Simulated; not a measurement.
# SeS2 (singlet): correlated methods under varied settings, part 2 of 2

Gaussian basis; the settings change from run to run.

## 8. CCSD(T) on RHF/def2-SVP

in.yaml

```yaml
crystal:
  periodic: [false, false, false]
  atoms:
    - {symbol: Se, position_ang: [0.000000, -0.490099, 0.000000]}
    - {symbol: S, position_ang: [0.000000, 0.603433, -1.726536]}
    - {symbol: S, position_ang: [0.000000, 0.603433, 1.726536]}
basis:
  gaussian: {orbitals: def2-SVP, point_charges: [{charge: -0.50, position_ang: [2.611, 0.647, 0.864]}]}
magnetization: {spin_polarized: false}
correlation: {method: ccsd_t, electrons: outside_noble_gas}
accuracy: high
```

Run with:

```bash
> dft run in.yaml --threads 1 --pin off --events-out ev --progress --plain --max-ram 2393MiB
```

What it wrote:

```text
Functional definition: HF
  name "HF"
  cite "Fock, Z. Phys. 61, 126 (1930) doi:10.1007/BF01340294"
  parent pbe
  exchange = exact_x
  correlation = 0
1199 factors; integrals over basis functions are off by at most 4.9e-9 eV
mean field evaluation 1: about -86919.2388 eV, gradient 2.5e1 eV
mean field evaluation 2: about -86919.5539 eV, gradient 2.5e1 eV
mean field evaluation 4: about -86921.6202 eV, gradient 2.2e0 eV
mean field evaluation 8: about -86921.6615 eV, gradient 2.4e-1 eV
mean field evaluation 16: about -86921.6623 eV, gradient 1.4e-8 eV
mean field evaluation 32: about -86921.1043 eV, gradient 1.0e1 eV
mean field evaluation 64: about -86905.3841 eV, gradient 2.0e1 eV
mean field -86921.66231802 eV, -3194.3121725685 hartree, gradient 2.7e-8 eV, S^2 0.000000; 1 other end points of the search recorded, 0 dependent functions left out; unrestricted orbitals would lower it
24 core orbitals not correlated: weight in the atoms' cores, before any rotation towards them, 1.000 or more for the frozen orbitals, at most 0.000 for the correlated occupied ones
reference -86921.66231802 eV, -3194.3121725685 hartree; 9, 9 occupied and 35, 35 virtual orbitals, 1199 factors
second order -10.64992308 eV of doubles, -0.00000000 eV of singles
cycle   1  -10.69419873 eV  change   -4.4e-2 eV  update   1.3e-1
cycle   2  -11.08716023 eV  change   -3.9e-1 eV  update   5.0e-2
cycle   3  -11.21713827 eV  change   -1.3e-1 eV  update   2.8e-2
cycle   4  -11.21074649 eV  change    6.4e-3 eV  update   1.0e-2
cycle   5  -11.21029417 eV  change    4.5e-4 eV  update   5.4e-3
cycle   6  -11.21089431 eV  change   -6.0e-4 eV  update   1.7e-3
cycle   7  -11.21005408 eV  change    8.4e-4 eV  update   7.0e-4
cycle   8  -11.21017014 eV  change   -1.2e-4 eV  update   3.0e-4
cycle   9  -11.21028553 eV  change   -1.2e-4 eV  update   1.7e-4
cycle  10  -11.21021744 eV  change    6.8e-5 eV  update   7.8e-5
cycle  11  -11.21021495 eV  change    2.5e-6 eV  update   4.0e-5
cycle  12  -11.21022198 eV  change   -7.0e-6 eV  update   2.2e-5
cycle  13  -11.21024073 eV  change   -1.9e-5 eV  update   1.4e-5
cycle  14  -11.21023315 eV  change    7.6e-6 eV  update   8.1e-6
cycle  15  -11.21023119 eV  change    2.0e-6 eV  update   4.6e-6
cycle  16  -11.21023020 eV  change    9.9e-7 eV  update   2.0e-6
cycle  17  -11.21023074 eV  change   -5.4e-7 eV  update   1.1e-6
cycle  18  -11.21023104 eV  change   -3.0e-7 eV  update   3.8e-7
cycle  19  -11.21023133 eV  change   -2.9e-7 eV  update   1.8e-7
cycle  20  -11.21023125 eV  change    8.5e-8 eV  update   1.0e-7
cycle  21  -11.21023124 eV  change    5.8e-9 eV  update   7.5e-8
cycle  22  -11.21023119 eV  change    4.9e-8 eV  update   5.8e-8
cycle  23  -11.21023122 eV  change   -2.5e-8 eV  update   4.6e-8
cycle  24  -11.21023096 eV  change    2.6e-7 eV  update   1.8e-7
cycle  25  -11.21023105 eV  change   -8.8e-8 eV  update   6.9e-8
cycle  26  -11.21023098 eV  change    7.3e-8 eV  update   3.1e-8
cycle  27  -11.21023097 eV  change    6.8e-9 eV  update   1.4e-8
cycle  28  -11.21023097 eV  change    1.0e-9 eV  update   6.7e-9
cycle  29  -11.21023097 eV  change  -8.1e-10 eV  update   3.6e-9
cycle  30  -11.21023097 eV  change   -1.6e-9 eV  update   2.4e-9
cycle  31  -11.21023097 eV  change   1.6e-10 eV  update   1.2e-9
perturbative correction -0.64844669 eV, -0.0238299763 hartree
Total energy: -86933.52099568 eV, -3194.7479709343 hartree
```

Wall time 4.3 s (1 thread of Intel Xeon at 2.60GHz, shared host).

From the report: correlation -11.8587 eV; T1 0.025; largest double amplitude 0.18.

## 9. BCCD/STO-3G

in.yaml

```yaml
crystal:
  periodic: [false, false, false]
  atoms:
    - {symbol: Se, position_ang: [0.000000, -0.490099, 0.000000]}
    - {symbol: S, position_ang: [0.000000, 0.603433, -1.726536]}
    - {symbol: S, position_ang: [0.000000, 0.603433, 1.726536]}
basis:
  gaussian: {orbitals: STO-3G}
magnetization: {spin_polarized: false}
hamiltonian: {xc: {name: r2SCAN}}
correlation: {method: bccd, electrons: valence}
accuracy: high
```

Same command.

What it wrote:

```text
Functional definition: r2SCAN
  name "r2SCAN"
  cite "Furness, Kaplan, Ning, Perdew & Sun, J. Phys. Chem. Lett. 11, 8208 (2020) doi:10.1021/acs.jpclett.0c02405"
  cite "Furness, Kaplan, Ning, Perdew & Sun, J. Phys. Chem. Lett. 11, 9248 (2020) doi:10.1021/acs.jpclett.0c03077"
  parent r2scan
  parameter k0 = 0.174
  parameter k1 = 0.065
  parameter a1 = 4.9479
  exchange = r2scan_x(k0 = k0, k1 = k1, a1 = a1)
  correlation = r2scan_c
572 factors; integrals over basis functions are off by at most 5.5e-9 eV
mean field evaluation 1: about -86053.6020 eV, gradient 1.4e1 eV
mean field evaluation 2: about -86053.5616 eV, gradient 1.4e1 eV
mean field evaluation 4: about -86054.4665 eV, gradient 1.4e0 eV
mean field evaluation 8: about -86054.4756 eV, gradient 4.4e-2 eV
mean field evaluation 16: about -86054.4756 eV, gradient 6.6e-8 eV
mean field -86054.47557931 eV, -3162.4436477213 hartree, gradient 2.9e-8 eV, S^2 0.000000; 0 other end points of the search recorded, 0 dependent functions left out; unrestricted orbitals would lower it
mean field evaluation 32: about -85984.7435 eV, gradient 1.1e-4 eV
unrestricted determinant -85984.74354889 eV, -3159.8810428692 hartree, S^2 0.9595
19 core orbitals not correlated: weight in the atoms' cores, before any rotation towards them, 1.000 or more for the frozen orbitals, at most 0.000 for the correlated occupied ones
reference -85981.87022923 eV, -3159.7754503195 hartree; 14, 14 occupied and 3, 3 virtual orbitals, 572 factors
second order -4.44066540 eV of doubles, -0.30794808 eV of singles
cycle   1  -3.78327311 eV  change   -5.1e-1 eV  update   9.4e-2
cycle   2  -4.09124306 eV  change   -3.1e-1 eV  update   4.9e-2
cycle   3  -4.25112905 eV  change   -1.6e-1 eV  update   3.2e-2
cycle   4  -4.35440812 eV  change   -1.0e-1 eV  update   1.8e-2
cycle   5  -4.36172753 eV  change   -7.3e-3 eV  update   5.1e-3
cycle   6  -4.35896201 eV  change    2.8e-3 eV  update   2.1e-3
cycle   7  -4.36218419 eV  change   -3.2e-3 eV  update   6.6e-4
cycle   8  -4.36035697 eV  change    1.8e-3 eV  update   3.3e-4
cycle   9  -4.36093174 eV  change   -5.7e-4 eV  update   1.7e-4
cycle  10  -4.36069497 eV  change    2.4e-4 eV  update   7.9e-5
cycle  11  -4.36080158 eV  change   -1.1e-4 eV  update   4.5e-5
cycle  12  -4.36081315 eV  change   -1.2e-5 eV  update   2.9e-5
cycle  13  -4.36081689 eV  change   -3.7e-6 eV  update   2.1e-5
cycle  14  -4.36080335 eV  change    1.4e-5 eV  update   1.4e-5
cycle  15  -4.36079786 eV  change    5.5e-6 eV  update   5.8e-6
cycle  16  -4.36079558 eV  change    2.3e-6 eV  update   2.3e-6
cycle  17  -4.36079665 eV  change   -1.1e-6 eV  update   8.6e-7
cycle  18  -4.36079778 eV  change   -1.1e-6 eV  update   3.9e-7
cycle  19  -4.36079657 eV  change    1.2e-6 eV  update   2.2e-7
cycle  20  -4.36079635 eV  change    2.2e-7 eV  update   9.2e-8
cycle  21  -4.36079638 eV  change   -2.9e-8 eV  update   3.7e-8
cycle  22  -4.36079522 eV  change    1.2e-6 eV  update   2.3e-7
cycle  23  -4.36079438 eV  change    8.4e-7 eV  update   1.4e-7
cycle  24  -4.36079402 eV  change    3.6e-7 eV  update   5.8e-8
cycle  25  -4.36079395 eV  change    7.1e-8 eV  update   2.4e-8
cycle  26  -4.36079397 eV  change   -2.0e-8 eV  update   1.4e-8
cycle  27  -4.36079397 eV  change    1.8e-9 eV  update   1.0e-8
cycle  28  -4.36079396 eV  change    9.6e-9 eV  update   7.4e-9
cycle  29  -4.36079395 eV  change    2.0e-9 eV  update   4.4e-9
cycle  30  -4.36079396 eV  change  -8.1e-10 eV  update   2.4e-9
cycle  31  -4.36079396 eV  change   -1.6e-9 eV  update   1.1e-9
WARN: the results are in doubt because among natural orbitals full CI differs from the method by -0.255 eV
Total energy: -85986.23102319 eV, -3159.9357065415 hartree
In doubt: among natural orbitals full CI differs from the method by -0.255 eV
```

Wall time 7.5 s (1 thread of Intel Xeon at 2.60GHz, shared host).

From the report: correlation -4.3608 eV; largest double amplitude 0.45. The program marks this result as in doubt; its last lines say why.

## 10. CCSD on UHF/6-31G

in.yaml

```yaml
crystal:
  periodic: [false, false, false]
  atoms:
    - {symbol: Se, position_ang: [0.000000, -0.490099, 0.000000]}
    - {symbol: S, position_ang: [0.000000, 0.603433, -1.726536]}
    - {symbol: S, position_ang: [0.000000, 0.603433, 1.726536]}
basis:
  gaussian: {orbitals: 6-31G}
magnetization: {spin_polarized: true, initial_magnetization: 0}
correlation: {method: ccsd, electrons: valence}
```

The command is unchanged.

What it wrote:

```text
Functional definition: HF
  name "HF"
  cite "Fock, Z. Phys. 61, 126 (1930) doi:10.1007/BF01340294"
  parent pbe
  exchange = exact_x
  correlation = 0
540 factors; integrals over basis functions are off by at most 3.2e-4 eV
mean field evaluation 1: about -86920.6189 eV, gradient 1.7e1 eV
mean field evaluation 2: about -86920.7086 eV, gradient 1.7e1 eV
mean field evaluation 4: about -86922.9667 eV, gradient 1.3e0 eV
mean field evaluation 8: about -86922.9942 eV, gradient 6.9e-2 eV
mean field evaluation 16: about -86922.9874 eV, gradient 3.2e-1 eV
mean field evaluation 32: about -86923.9871 eV, gradient 2.5e-6 eV
mean field evaluation 64: about -86922.9943 eV, gradient 6.2e-5 eV
mean field evaluation 96: about -86922.3585 eV, gradient 8.5e-6 eV
mean field evaluation 128: about -86919.6198 eV, gradient 1.2e1 eV
mean field evaluation 160: about -86923.8302 eV, gradient 1.5e0 eV
mean field evaluation 192: about -86919.6198 eV, gradient 1.2e1 eV
mean field evaluation 224: about -86922.0904 eV, gradient 2.3e0 eV
mean field evaluation 256: about -86923.2042 eV, gradient 4.6e-4 eV
mean field evaluation 288: about -86923.9871 eV, gradient 2.7e-2 eV
mean field evaluation 320: about -86922.9645 eV, gradient 1.7e0 eV
mean field evaluation 352: about -86919.9844 eV, gradient 1.3e1 eV
mean field evaluation 384: about -86921.7785 eV, gradient 3.3e0 eV
mean field evaluation 416: about -86920.3527 eV, gradient 1.7e-3 eV
mean field evaluation 448: about -86920.3527 eV, gradient 6.2e-4 eV
mean field evaluation 480: about -86922.3575 eV, gradient 1.2e-1 eV
mean field evaluation 512: about -86920.3419 eV, gradient 4.7e-1 eV
mean field evaluation 544: about -86919.6076 eV, gradient 9.1e-4 eV
mean field evaluation 576: about -86919.2040 eV, gradient 2.8e-3 eV
mean field evaluation 608: about -86919.5813 eV, gradient 1.1e-3 eV
mean field evaluation 640: about -86922.3440 eV, gradient 9.0e-1 eV
mean field evaluation 672: about -86920.3405 eV, gradient 5.2e-1 eV
mean field evaluation 704: about -86922.9884 eV, gradient 3.9e-1 eV
mean field evaluation 736: about -86922.9943 eV, gradient 1.1e-2 eV
mean field evaluation 768: about -86922.3883 eV, gradient 2.1e-2 eV
mean field evaluation 800: about -86921.0637 eV, gradient 2.5e-2 eV
mean field evaluation 832: about -86920.3527 eV, gradient 2.1e-2 eV
mean field evaluation 864: about -86921.5526 eV, gradient 4.6e0 eV
mean field evaluation 896: about -86922.9943 eV, gradient 2.3e-4 eV
mean field evaluation 928: about -86922.3883 eV, gradient 8.1e-3 eV
mean field evaluation 960: about -86922.3883 eV, gradient 3.8e-3 eV
mean field evaluation 992: about -86921.0637 eV, gradient 1.9e-2 eV
mean field evaluation 1024: about -86919.8476 eV, gradient 1.0e-1 eV
mean field evaluation 1056: about -86920.3527 eV, gradient 4.0e-3 eV
mean field evaluation 1088: about -86919.4498 eV, gradient 4.8e0 eV
mean field -86923.98713240 eV, -3194.3976079211 hartree, gradient 2.5e-6 eV, S^2 0.886605; 19 other end points of the search recorded, 0 dependent functions left out
determinant -86923.98713240 eV, -3194.3976079211 hartree, with singles and doubles -86931.99335086 eV, -3194.6918310225 hartree
determinant -86923.20424716 eV, -3194.3688374192 hartree, with singles and doubles -86930.88061777 eV, -3194.6509388359 hartree
determinant -86922.38829415 eV, -3194.3388516992 hartree, with singles and doubles -86930.70121060 eV, -3194.6443457441 hartree
determinant -86922.35847577 eV, -3194.3377558939 hartree, with singles and doubles -86930.77808595 eV, -3194.6471708611 hartree
determinant -86922.07878585 eV, -3194.3274774790 hartree, with singles and doubles -86929.25437237 eV, -3194.5911754198 hartree
determinant -86921.06373286 eV, -3194.2901749694 hartree, with singles and doubles -86930.23274170 eV, -3194.6271298294 hartree
determinant -86922.99431877 eV, -3194.3611226930 hartree, with singles and doubles -86932.07195241 eV, -3194.6947195765 hartree
19 core orbitals not correlated: weight in the atoms' cores, before any rotation towards them, 1.000 or more for the frozen orbitals, at most 0.000 for the correlated occupied ones
reference -86923.98713240 eV, -3194.3976079211 hartree; 14, 14 occupied and 22, 22 virtual orbitals, 540 factors
second order -7.44543260 eV of doubles, -0.00000000 eV of singles
cycle   1  -8.00585853 eV  change    3.6e-4 eV  update   1.6e-2
cycle   2  -8.05833370 eV  change   -5.2e-2 eV  update   1.5e-2
cycle   3  -8.07086080 eV  change   -1.3e-2 eV  update   9.3e-3
cycle   4  -8.10313047 eV  change   -3.2e-2 eV  update   6.4e-3
cycle   5  -8.11851737 eV  change   -1.5e-2 eV  update   2.5e-3
cycle   6  -8.12009210 eV  change   -1.6e-3 eV  update   7.7e-4
cycle   7  -8.12061927 eV  change   -5.3e-4 eV  update   4.2e-4
cycle   8  -8.12070433 eV  change   -8.5e-5 eV  update   1.3e-4
cycle   9  -8.12067124 eV  change    3.3e-5 eV  update   5.6e-5
cycle  10  -8.12070103 eV  change   -3.0e-5 eV  update   2.1e-5
WARN: the results are in doubt because among natural orbitals full CI differs from the method by -0.144 eV
Total energy: -86932.10783343 eV, -3194.6960381796 hartree
In doubt: among natural orbitals full CI differs from the method by -0.144 eV
```

Wall time 22 s (1 thread of Intel Xeon at 2.60GHz, shared host).

From the report: ⟨S²⟩ of the determinant 0.887 (pure singlet: 0.00); correlation -8.1207 eV; T1 0.066; largest double amplitude 0.19. The determinant of CCSD (⟨S²⟩ 0.89) is far from a pure spin state, so its energy mixes those of several spin states; that is harmless only where they are near-degenerate. Mind the lines of doubt at the end of the log.

## 11. All runs side by side

 † marks a result that the program doubts.

| level | correlated | functions | energy (eV) | time |
| --- | --- | --- | --- | --- |
| CISD/cc-pVDZ (relativity set) | outside noble gas | 63 | -87594.0229 | 5.5 s |
| CCSDT on UHF/STO-3G | outside noble gas | 36 | -85986.6237 | 11 s |
| BCCD(T)/def2-SVP (on PBE orbitals) † | outside noble gas | 68 | -86932.9859 | 2.6 s |
| CASSCF(10,7)/cc-pVDZ (mean of several states) |  | 63 | -86935.9641 | 18 s |
| BCCD(T)/STO-3G (on B3LYP orbitals) † | outside noble gas | 36 | -85986.4778 | 1.4 s |
| MP2 on UHF/STO-3G | all | 36 | -85985.8299 | 7 s |
| CCSD(T) on RHF/def2-SVP (beside a point charge) | outside noble gas | 68 | -86933.5210 | 4.3 s |
| BCCD/STO-3G (on r2SCAN orbitals) † | valence | 36 | -85986.2310 | 7.5 s |
| CCSD on UHF/6-31G † | valence | 55 | -86932.1078 | 22 s |

## 12. Summary of results

This closing draws on all 2 parts.

```
quantity                                        value
    runs                                            9
quickest  BCCD(T)/STO-3G (on B3LYP orbitals) †, 1.4 s
 slowest                    CCSD on UHF/6-31G †, 22 s
```

In words: Total energies in different bases, with other cores or another treatment of relativity can't be set against each other. «valence» and «outside noble gas» are the program's key words; the logs give how many orbitals each freezes, and for Ga to Kr the 3d shell needn't follow the word's plain sense. CCSD on UHF/6-31G † took 15 times as long as BCCD(T)/STO-3G (on B3LYP orbitals) †; the jobs differ in more than the method.
